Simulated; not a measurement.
**CH2Ga (doublet): one geometry, many settings at a displaced geometry (v1)**

Aim: run CH2Ga (doublet) at one geometry under a spread of methods and options, and see what each costs and gives.

Method: the settings change from run to run; program: unnamed code, Gaussian basis.

26 further runs of the same task are left out: 4 for a known fault of the program, 8 that didn't finish, 14 set aside as unsound or not needed.

## 1. The system

The geometry is a PBE0/def2-TZVP stationary point (not a proven minimum) with its atoms shifted at random (size 0.040 Å). No spin-orbit coupling is included. The filled d shell of Ga may be among the frozen orbitals whatever the setting's name suggests; the logs give the count.

4 atoms, charge 0, spin multiplicity 2.

Atoms are counted from 1 here; the program's logs count them from 0.

Bond lengths: C1–Ga2 2.026 Å, C1–H3 1.029 Å, C1–H4 1.066 Å. Angles: Ga2–C1–H3 123.1°, Ga2–C1–H4 124.6°, H3–C1–H4 112.3°.

## 2. MP2 on ROHF/cc-pVDZ

Input file in.yaml:

```yaml
crystal:
  periodic: [false, false, false]
  atoms:
    - {symbol: C, position_ang: [0.000796, 0.013156, 1.672686]}
    - {symbol: Ga, position_ang: [-0.000037, -0.002987, -0.353370]}
    - {symbol: H, position_ang: [0.047927, -0.843386, 2.241117]}
    - {symbol: H, position_ang: [-0.054850, 0.893219, 2.270920]}
basis:
  gaussian: {orbitals: cc-pVDZ}
magnetization: {spin_polarized: false, initial_magnetization: 1}
correlation: {method: mp2, electrons: outside_noble_gas}
scf: {lower_state_search: light}
```

Launch:

```sh
> dft run in.yaml --threads 1 --pin off --events-out ev --progress --plain --max-ram 2393MiB
```

Standard output:

```text
Functional definition: HF
  name "HF"
  cite "Fock, Z. Phys. 61, 126 (1930) doi:10.1007/BF01340294"
  parent pbe
  exchange = exact_x
  correlation = 0
542 factors; integrals over basis functions are off by at most 1.1e-3 eV
mean field evaluation 1: about -53387.7204 eV, gradient 3.0e1 eV
mean field evaluation 2: about -53387.7432 eV, gradient 3.0e1 eV
mean field evaluation 4: about -53392.4855 eV, gradient 5.3e0 eV
mean field evaluation 8: about -53393.6110 eV, gradient 1.3e0 eV
mean field evaluation 16: about -53393.7204 eV, gradient 5.9e-3 eV
mean field evaluation 32: about -53383.5708 eV, gradient 3.0e1 eV
mean field -53393.72042900 eV, -1962.1830342023 hartree, gradient 2.0e-6 eV, S^2 0.750000; 1 other end points of the search recorded, 0 dependent functions left out
mean field evaluation 64: about -53393.7842 eV, gradient 6.7e-1 eV
mean field evaluation 96: about -53393.8079 eV, gradient 1.9e-1 eV
mean field evaluation 128: about -53392.2904 eV, gradient 4.9e-1 eV
mean field evaluation 160: about -53393.8117 eV, gradient 1.5e-1 eV
15 core orbitals not correlated: weight in the atoms' cores, before any rotation towards them, 0.995 or more for the frozen orbitals, at most 0.004 for the correlated occupied ones
reference -53393.72042900 eV, -1962.1830342023 hartree; 5, 4 occupied and 31, 32 virtual orbitals, 542 factors
second order -4.37615781 eV of doubles, -0.05603995 eV of singles
Total energy: -53398.15262676 eV, -1962.3459144658 hartree
```

Run time: 5.5 s. Hardware: 1 thread of Arm Neoverse N1, shared host.

## 3. NEVPT2(5,6)/6-31G

in.yaml: that of step 2 with these lines changed.

```diff
@@ -8,5 +8,4 @@
 basis:
-  gaussian: {orbitals: cc-pVDZ}
+  gaussian: {orbitals: 6-31G}
 magnetization: {spin_polarized: false, initial_magnetization: 1}
-correlation: {method: mp2, electrons: outside_noble_gas}
-scf: {lower_state_search: light}
+correlation: {method: sc_nevpt2, electrons: outside_noble_gas, active_space: {window: {electrons: 5, orbitals: 6}}}
```

The command is unchanged.

Standard output, shortened:

```text
Functional definition: HF
  name "HF"
  cite "Fock, Z. Phys. 61, 126 (1930) doi:10.1007/BF01340294"
  parent pbe
[...]
443 factors; integrals over basis functions are off by at most 2.8e-4 eV
[...]
mean field -53385.43621020 eV, -1961.8785947765 hartree, gradient 1.4e-6 eV, S^2 0.750000; 2 other end points of the search recorded, 0 dependent functions left out
reference -53385.43621020 eV, -1961.8785947765 hartree; 20, 19 occupied and 22, 23 virtual orbitals, 443 factors
state -53386.68834346 eV, -1961.9246098251 hartree
state -53386.68834346 eV, -1961.9246098251 hartree; corrected -53388.26090459 eV, -1961.9824003806 hartree
state -53386.50163822 eV, -1961.9177485343 hartree
state -53386.50163822 eV, -1961.9177485343 hartree; corrected -53388.50563932 eV, -1961.9913942163 hartree
state -53386.50163822 eV, -1961.9177485343 hartree; corrected -53388.50563932 eV, -1961.9913942163 hartree
the orbitals are reached from a further start. From the first start the search ends at -53386.68833124 eV, -1961.9246093758 hartree
WARN: the results are in doubt because another end's mean lies 0.187 eV lower, and its corrected mean 0.245 eV higher
Total energy: -53388.50563932 eV, -1961.9913942163 hartree
In doubt: another end's mean lies 0.187 eV lower, and its corrected mean 0.245 eV higher
```

Run time: 4.3 s. Hardware: 1 thread of Arm Neoverse N1, shared host.

From the report: 300 determinants; active occupations 1.97, 1.92, 1.00, 0.04, 0.04, 0.03. The program marks this result as in doubt; its last lines say why.

## 4. MP2 on UHF/cc-pVDZ

Input file in.yaml:

```yaml
crystal:
  periodic: [false, false, false]
  atoms:
    - {symbol: C, position_ang: [0.000796, 0.013156, 1.672686]}
    - {symbol: Ga, position_ang: [-0.000037, -0.002987, -0.353370]}
    - {symbol: H, position_ang: [0.047927, -0.843386, 2.241117]}
    - {symbol: H, position_ang: [-0.054850, 0.893219, 2.270920]}
basis:
  gaussian: {orbitals: cc-pVDZ}
magnetization: {spin_polarized: true, initial_magnetization: 1}
correlation: {method: mp2, electrons: outside_noble_gas}
```

The command is unchanged.

Standard output, shortened:

```text
Functional definition: HF
  name "HF"
  cite "Fock, Z. Phys. 61, 126 (1930) doi:10.1007/BF01340294"
  parent pbe
[...]
542 factors; integrals over basis functions are off by at most 1.1e-3 eV
[...]
mean field -53393.81445599 eV, -1962.1864896303 hartree, gradient 1.1e-6 eV, S^2 0.760950; 10 other end points of the search recorded, 0 dependent functions left out
15 core orbitals not correlated: weight in the atoms' cores, before any rotation towards them, 0.995 or more for the frozen orbitals, at most 0.004 for the correlated occupied ones
reference -53393.81445599 eV, -1962.1864896303 hartree; 5, 4 occupied and 31, 32 virtual orbitals, 542 factors
second order -4.33261754 eV of doubles, -0.00000000 eV of singles
Total energy: -53398.14707353 eV, -1962.3457103882 hartree
```

It took 5.5 s on 1 thread of Arm Neoverse N1, shared host.

From the report: ⟨S²⟩ of the determinant 0.761 (pure doublet: 0.75).

## 5. HF/cc-pVDZ

in.yaml: that of step 4 with these lines changed.

```diff
@@ -9,3 +9,4 @@
   gaussian: {orbitals: cc-pVDZ}
-magnetization: {spin_polarized: true, initial_magnetization: 1}
-correlation: {method: mp2, electrons: outside_noble_gas}
+magnetization: {spin_polarized: false, initial_magnetization: 1}
+hamiltonian: {xc: hf}
+output: {orbitals: {seedname: orbitals}}
```

Same command.

Standard output:

```text
Functional definition: HF
  name "HF"
  cite "Fock, Z. Phys. 61, 126 (1930) doi:10.1007/BF01340294"
  parent pbe
  exchange = exact_x
  correlation = 0
542 factors; integrals over basis functions are off by at most 1.1e-3 eV
mean field evaluation 1: about -53387.7204 eV, gradient 3.0e1 eV
mean field evaluation 2: about -53387.7432 eV, gradient 3.0e1 eV
mean field evaluation 4: about -53392.4855 eV, gradient 5.3e0 eV
mean field evaluation 8: about -53393.6110 eV, gradient 1.3e0 eV
mean field evaluation 16: about -53393.7204 eV, gradient 5.9e-3 eV
mean field evaluation 32: about -53389.8083 eV, gradient 3.4e0 eV
mean field -53393.72042900 eV, -1962.1830342023 hartree, gradient 3.5e-5 eV, S^2 0.750000; 0 other end points of the search recorded, 0 dependent functions left out
reference -53393.72042900 eV, -1962.1830342023 hartree; 20, 19 occupied and 31, 32 virtual orbitals, 542 factors
Total energy: -53393.72042900 eV, -1962.1830342023 hartree
```

It took 1.1 s on 1 thread of Arm Neoverse N1, shared host.

## 6. HF/cc-pVDZ

in.yaml: that of step 5 with these lines changed.

```diff
@@ -11,2 +11,4 @@
 hamiltonian: {xc: hf}
+accuracy: high
+scf: {lower_state_search: light}
 output: {orbitals: {seedname: orbitals}}
```

Launched as before.

Standard output:

```text
Functional definition: HF
  name "HF"
  cite "Fock, Z. Phys. 61, 126 (1930) doi:10.1007/BF01340294"
  parent pbe
  exchange = exact_x
  correlation = 0
1075 factors; integrals over basis functions are off by at most 4.5e-9 eV
mean field evaluation 1: about -53387.7157 eV, gradient 3.0e1 eV
mean field evaluation 2: about -53387.7440 eV, gradient 3.0e1 eV
mean field evaluation 4: about -53392.4878 eV, gradient 5.4e0 eV
mean field evaluation 8: about -53393.6114 eV, gradient 1.3e0 eV
mean field evaluation 16: about -53393.7205 eV, gradient 5.8e-3 eV
mean field evaluation 32: about -53388.3361 eV, gradient 1.2e1 eV
mean field -53393.72051369 eV, -1962.1830373144 hartree, gradient 2.7e-8 eV, S^2 0.750000; 0 other end points of the search recorded, 0 dependent functions left out
reference -53393.72051369 eV, -1962.1830373144 hartree; 20, 19 occupied and 31, 32 virtual orbitals, 1075 factors
Total energy: -53393.72051369 eV, -1962.1830373144 hartree
```

It took 2.2 s on 1 thread of Arm Neoverse N1, shared host.

## 7. MP2 on ROHF/6-31G

in.yaml: that of step 6 with these lines changed.

```diff
@@ -8,7 +8,6 @@
 basis:
-  gaussian: {orbitals: cc-pVDZ}
+  gaussian: {orbitals: 6-31G}
 magnetization: {spin_polarized: false, initial_magnetization: 1}
-hamiltonian: {xc: hf}
-accuracy: high
-scf: {lower_state_search: light}
-output: {orbitals: {seedname: orbitals}}
+hamiltonian: {pseudopotentials: {relativity: none}}
+correlation: {method: mp2, electrons: valence}
+output: {forces: true}
```

The command is unchanged.

Standard output, shortened:

```text
Functional definition: HF
  name "HF"
  cite "Fock, Z. Phys. 61, 126 (1930) doi:10.1007/BF01340294"
  parent pbe
[...]
443 factors; integrals over basis functions are off by at most 2.8e-4 eV
[...]
mean field -53385.43621020 eV, -1961.8785947765 hartree, gradient 1.4e-6 eV, S^2 0.750000; 2 other end points of the search recorded, 0 dependent functions left out
[...]
10 core orbitals not correlated: weight in the atoms' cores, before any rotation towards them, 1.000 or more for the frozen orbitals, at most 0.000 for the correlated occupied ones
reference -53385.43621020 eV, -1961.8785947765 hartree; 10, 9 occupied and 22, 23 virtual orbitals, 443 factors
second order -7.35136963 eV of doubles, -0.03241437 eV of singles
[...]
Total energy: -53392.81999420 eV, -1962.1499438337 hartree
Atom 0 at     0.000796     0.013156     1.672686 Å, force    -0.080500     1.358512    -2.290505 eV/Å
Atom 1 at    -0.000037    -0.002987    -0.353370 Å, force     0.001287     0.030107     0.165436 eV/Å
Atom 2 at     0.047927    -0.843386     2.241117 Å, force     0.138845    -2.419546     1.547350 eV/Å
Atom 3 at    -0.054850     0.893219     2.270920 Å, force    -0.059632     1.030927     0.577719 eV/Å
Dipole moment:    -0.000751    -0.000400     0.221842 e Å
```

It took 3.5 s on 1 thread of Arm Neoverse N1, shared host.

## 8. BCCD on UHF/cc-pVDZ

Input file in.yaml:

```yaml
crystal:
  periodic: [false, false, false]
  atoms:
    - {symbol: C, position_ang: [0.000796, 0.013156, 1.672686]}
    - {symbol: Ga, position_ang: [-0.000037, -0.002987, -0.353370]}
    - {symbol: H, position_ang: [0.047927, -0.843386, 2.241117]}
    - {symbol: H, position_ang: [-0.054850, 0.893219, 2.270920]}
basis:
  gaussian: {orbitals: cc-pVDZ}
magnetization: {spin_polarized: true, initial_magnetization: 1}
correlation: {method: bccd, electrons: outside_noble_gas}
accuracy: high
scf: {omitted_lower_state_checks: [cluster_reference]}
```

The command is unchanged.

Standard output, shortened:

```text
Functional definition: HF
  name "HF"
  cite "Fock, Z. Phys. 61, 126 (1930) doi:10.1007/BF01340294"
  parent pbe
[...]
1075 factors; integrals over basis functions are off by at most 4.5e-9 eV
[...]
mean field -53393.81454042 eV, -1962.1864927331 hartree, gradient 3.3e-8 eV, S^2 0.760950; 10 other end points of the search recorded, 0 dependent functions left out
15 core orbitals not correlated: weight in the atoms' cores, before any rotation towards them, 0.995 or more for the frozen orbitals, at most 0.004 for the correlated occupied ones
reference -53393.81454042 eV, -1962.1864927331 hartree; 5, 4 occupied and 31, 32 virtual orbitals, 1075 factors
second order -4.33263190 eV of doubles, -0.00000000 eV of singles
cycle   1  -4.93675356 eV  change   -6.0e-1 eV  update   6.9e-2
[...]
cycle  32  -5.18584163 eV  change  -2.1e-10 eV  update   1.1e-9
Total energy: -53399.00038206 eV, -1962.3770688981 hartree
Checks for a lower state left out: cluster_reference
```

Wall time 12 s (1 thread of Arm Neoverse N1, shared host).

From the report: ⟨S²⟩ of the determinant 0.761 (pure doublet: 0.75); correlation -5.1858 eV; largest double amplitude 0.09.

## 9. NEVPT2(3,3)/6-31G

Input file in.yaml:

```yaml
crystal:
  periodic: [false, false, false]
  atoms:
    - {symbol: C, position_ang: [0.000796, 0.013156, 1.672686]}
    - {symbol: Ga, position_ang: [-0.000037, -0.002987, -0.353370]}
    - {symbol: H, position_ang: [0.047927, -0.843386, 2.241117]}
    - {symbol: H, position_ang: [-0.054850, 0.893219, 2.270920]}
basis:
  gaussian: {orbitals: 6-31G}
magnetization: {spin_polarized: false, initial_magnetization: 1}
correlation: {method: sc_nevpt2, electrons: valence, active_space: {window: {electrons: 3, orbitals: 3}, states: [{multiplicity: 2, weights: [1, 0.5, 0.5]}]}}
accuracy: high
```

Launched as before.

Standard output, shortened:

```text
Functional definition: HF
  name "HF"
  cite "Fock, Z. Phys. 61, 126 (1930) doi:10.1007/BF01340294"
  parent pbe
[...]
767 factors; integrals over basis functions are off by at most 7.3e-9 eV
[...]
mean field -53385.43641136 eV, -1961.8786021692 hartree, gradient 4.6e-8 eV, S^2 0.750000; 2 other end points of the search recorded, 0 dependent functions left out
reference -53385.43641136 eV, -1961.8786021692 hartree; 20, 19 occupied and 22, 23 virtual orbitals, 767 factors
state -53385.51800300 eV, -1961.8816006064 hartree
state -53384.27427027 eV, -1961.8358942717 hartree
state -53381.27719485 eV, -1961.7257537814 hartree
state -53385.51800300 eV, -1961.8816006064 hartree; corrected -53392.86922852 eV, -1962.1517531613 hartree
state -53384.27427027 eV, -1961.8358942717 hartree; corrected -53391.81644589 eV, -1962.1130641136 hartree
state -53381.27719485 eV, -1961.7257537814 hartree; corrected -53388.81675365 eV, -1962.0028274568 hartree
Total energy: -53391.59291414 eV, -1962.1048494733 hartree
```

It took 4.6 s on 1 thread of Arm Neoverse N1, shared host.

From the report: 9 determinants; active occupations (of the averaged states) 1.49, 1.16, 0.36.

## 10. BCCD on UHF/cc-pVDZ

Input file in.yaml:

```yaml
crystal:
  periodic: [false, false, false]
  atoms:
    - {symbol: C, position_ang: [0.000796, 0.013156, 1.672686]}
    - {symbol: Ga, position_ang: [-0.000037, -0.002987, -0.353370]}
    - {symbol: H, position_ang: [0.047927, -0.843386, 2.241117]}
    - {symbol: H, position_ang: [-0.054850, 0.893219, 2.270920]}
basis:
  gaussian: {orbitals: cc-pVDZ}
magnetization: {spin_polarized: true, initial_magnetization: 1}
correlation: {method: bccd, electrons: outside_noble_gas}
scf: {omitted_lower_state_checks: [cluster_reference]}
output: {forces: true}
```

Launched as before.

Standard output, shortened:

```text
Functional definition: HF
  name "HF"
  cite "Fock, Z. Phys. 61, 126 (1930) doi:10.1007/BF01340294"
  parent pbe
[...]
542 factors; integrals over basis functions are off by at most 1.1e-3 eV
[...]
mean field -53393.81445599 eV, -1962.1864896303 hartree, gradient 1.1e-6 eV, S^2 0.760950; 10 other end points of the search recorded, 0 dependent functions left out
15 core orbitals not correlated: weight in the atoms' cores, before any rotation towards them, 0.995 or more for the frozen orbitals, at most 0.004 for the correlated occupied ones
reference -53393.81445599 eV, -1962.1864896303 hartree; 5, 4 occupied and 31, 32 virtual orbitals, 542 factors
second order -4.33261754 eV of doubles, -0.00000000 eV of singles
cycle   1  -4.93675574 eV  change   -6.0e-1 eV  update   6.9e-2
[...]
cycle  20  -5.18584402 eV  change    3.1e-8 eV  update   1.1e-7
[...]
Total energy: -53399.00030001 eV, -1962.3770658828 hartree
Atom 0 at     0.000796     0.013156     1.672686 Å, force    -0.075118     1.411873    -2.556874 eV/Å
Atom 1 at    -0.000037    -0.002987    -0.353370 Å, force     0.000596     0.019750    -0.187480 eV/Å
Atom 2 at     0.047927    -0.843386     2.241117 Å, force     0.152721    -2.717435     1.862083 eV/Å
Atom 3 at    -0.054850     0.893219     2.270920 Å, force    -0.078199     1.285813     0.882271 eV/Å
Dipole moment:    -0.000513    -0.000492     0.162813 e Å
Checks for a lower state left out: cluster_reference
```

Run time: 11 s. Hardware: 1 thread of Arm Neoverse N1, shared host.

From the report: ⟨S²⟩ of the determinant 0.761 (pure doublet: 0.75); correlation -5.1858 eV; largest double amplitude 0.09.

## 11. All runs side by side

Where basis and cores are those of an earlier UCCSDT(Q)/cc-pVDZ run (-53399.1611 eV), and the state is the same kind, the miss against it is given. † marks a result that the program doubts.

| level | correlated | functions | energy (eV) | from UCCSDT(Q) (meV) | time |
| --- | --- | --- | --- | --- | --- |
| MP2 on ROHF/cc-pVDZ | outside noble gas | 51 | -53398.1526 | 1008.5 | 5.5 s |
| NEVPT2(5,6)/6-31G † | outside noble gas | 42 | -53388.5056 |  | 4.3 s |
| MP2 on UHF/cc-pVDZ | outside noble gas | 51 | -53398.1471 | 1014.0 | 5.5 s |
| HF/cc-pVDZ |  | 51 | -53393.7204 | 5440.7 | 1.1 s |
| HF/cc-pVDZ |  | 51 | -53393.7205 | 5440.6 | 2.2 s |
| MP2 on ROHF/6-31G | valence | 42 | -53392.8200 |  | 3.5 s |
| BCCD on UHF/cc-pVDZ | outside noble gas | 51 | -53399.0004 | 160.7 | 12 s |
| NEVPT2(3,3)/6-31G (mean of several states) | valence | 42 | -53391.5929 |  | 4.6 s |
| BCCD on UHF/cc-pVDZ | outside noble gas | 51 | -53399.0003 | 160.8 | 11 s |

## 12. Outcome

| quantity | value |
| --- | --- |
| runs | 9 |
| quickest | HF/cc-pVDZ, 1.1 s |
| slowest | BCCD on UHF/cc-pVDZ, 12 s |

**Reading.** Total energies in different bases, with other cores or another treatment of relativity can't be set against each other. BCCD on UHF/cc-pVDZ took 11 times as long as HF/cc-pVDZ; the jobs differ in more than the method. Among the correlated runs with a miss given, it spans +161 to +1014 meV. Hartree-Fock, CASSCF and CASCI lack dynamic correlation by design.
